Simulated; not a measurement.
Predict the output of the script below (unnamed code through its Python package).

The script reads `y2mgsi2.yaml`:
```yaml
crystal:
  lattice:
    - [7.187137, 0.0, 0.0]
    - [0.0, 7.187137, 0.0]
    - [0.0, 0.0, 4.211465]
  atoms:
    - { symbol: "Y", position: [0.678607, 0.178607, 0.5] }
    - { symbol: "Y", position: [0.321393, 0.821393, 0.5] }
    - { symbol: "Y", position: [0.178607, 0.321393, 0.5] }
    - { symbol: "Y", position: [0.821393, 0.678607, 0.5] }
    - { symbol: Mg, position: [0.0, 0.0, 0.0] }
    - { symbol: Mg, position: [0.5, 0.5, 0.0] }
    - { symbol: Si, position: [0.117314, 0.617314, 0.0] }
    - { symbol: Si, position: [0.882686, 0.382686, 0.0] }
    - { symbol: Si, position: [0.617314, 0.882686, 0.0] }
    - { symbol: Si, position: [0.382686, 0.117314, 0.0] }
kpoints:
  mp_grid: { grid: [4, 4, 6] }
hamiltonian:
  xc: pbe
scf:
  occupations: { method: cold, width: 0.1 }
basis:
  ecutwfc: "16 Ha"
output:
  forces: true
  stress: true
  eigenvalues: true
```

`y2mgsi2.py`:
```python
# -*- coding: utf-8 -*-
"""Turn an input file for Y2MgSi2 into a chain of calls."""

import dft as az


def main():
    base = az.Calculation.from_yaml("y2mgsi2.yaml")
    print(base.to_python())


if __name__ == "__main__":
    main()
```

Running `python y2mgsi2.py` prints:
```text
(
    az.Lattice.of(((7.187137, 0.0, 0.0), (0.0, 7.187137, 0.0), (0.0, 0.0, 4.211465)))
    .atom("Y", (0.678607, 0.178607, 0.5))
    .atom("Y", (0.321393, 0.821393, 0.5))
    .atom("Y", (0.178607, 0.321393, 0.5))
    .atom("Y", (0.821393, 0.678607, 0.5))
    .atom("Mg", (0.0, 0.0, 0.0))
    .atom("Mg", (0.5, 0.5, 0.0))
    .atom("Si", (0.117314, 0.617314, 0.0))
    .atom("Si", (0.882686, 0.382686, 0.0))
    .atom("Si", (0.617314, 0.882686, 0.0))
    .atom("Si", (0.382686, 0.117314, 0.0))
    .calculation()
    .basis(cutoff=435.382179935808)
    .kpoints(4, 4, 6)
    .functional("pbe")
    .occupations(method="cold", width=0.1)
    .forces()
    .stress()
    .band_table(publish=True)
)
```

The input is only written out: it wasn't run, and its settings aren't tested. The structure comes from a database and needn't be a stable phase.

(A comment or docstring line of the script was reworded after the run, the code is as it ran.)

Time and hardware: the run behind this (10 atoms in its input) took 0.4 s (wall time) on one thread of Intel Xeon Platinum 8559C (Emerald Rapids). The host was shared, and the program was a development build.
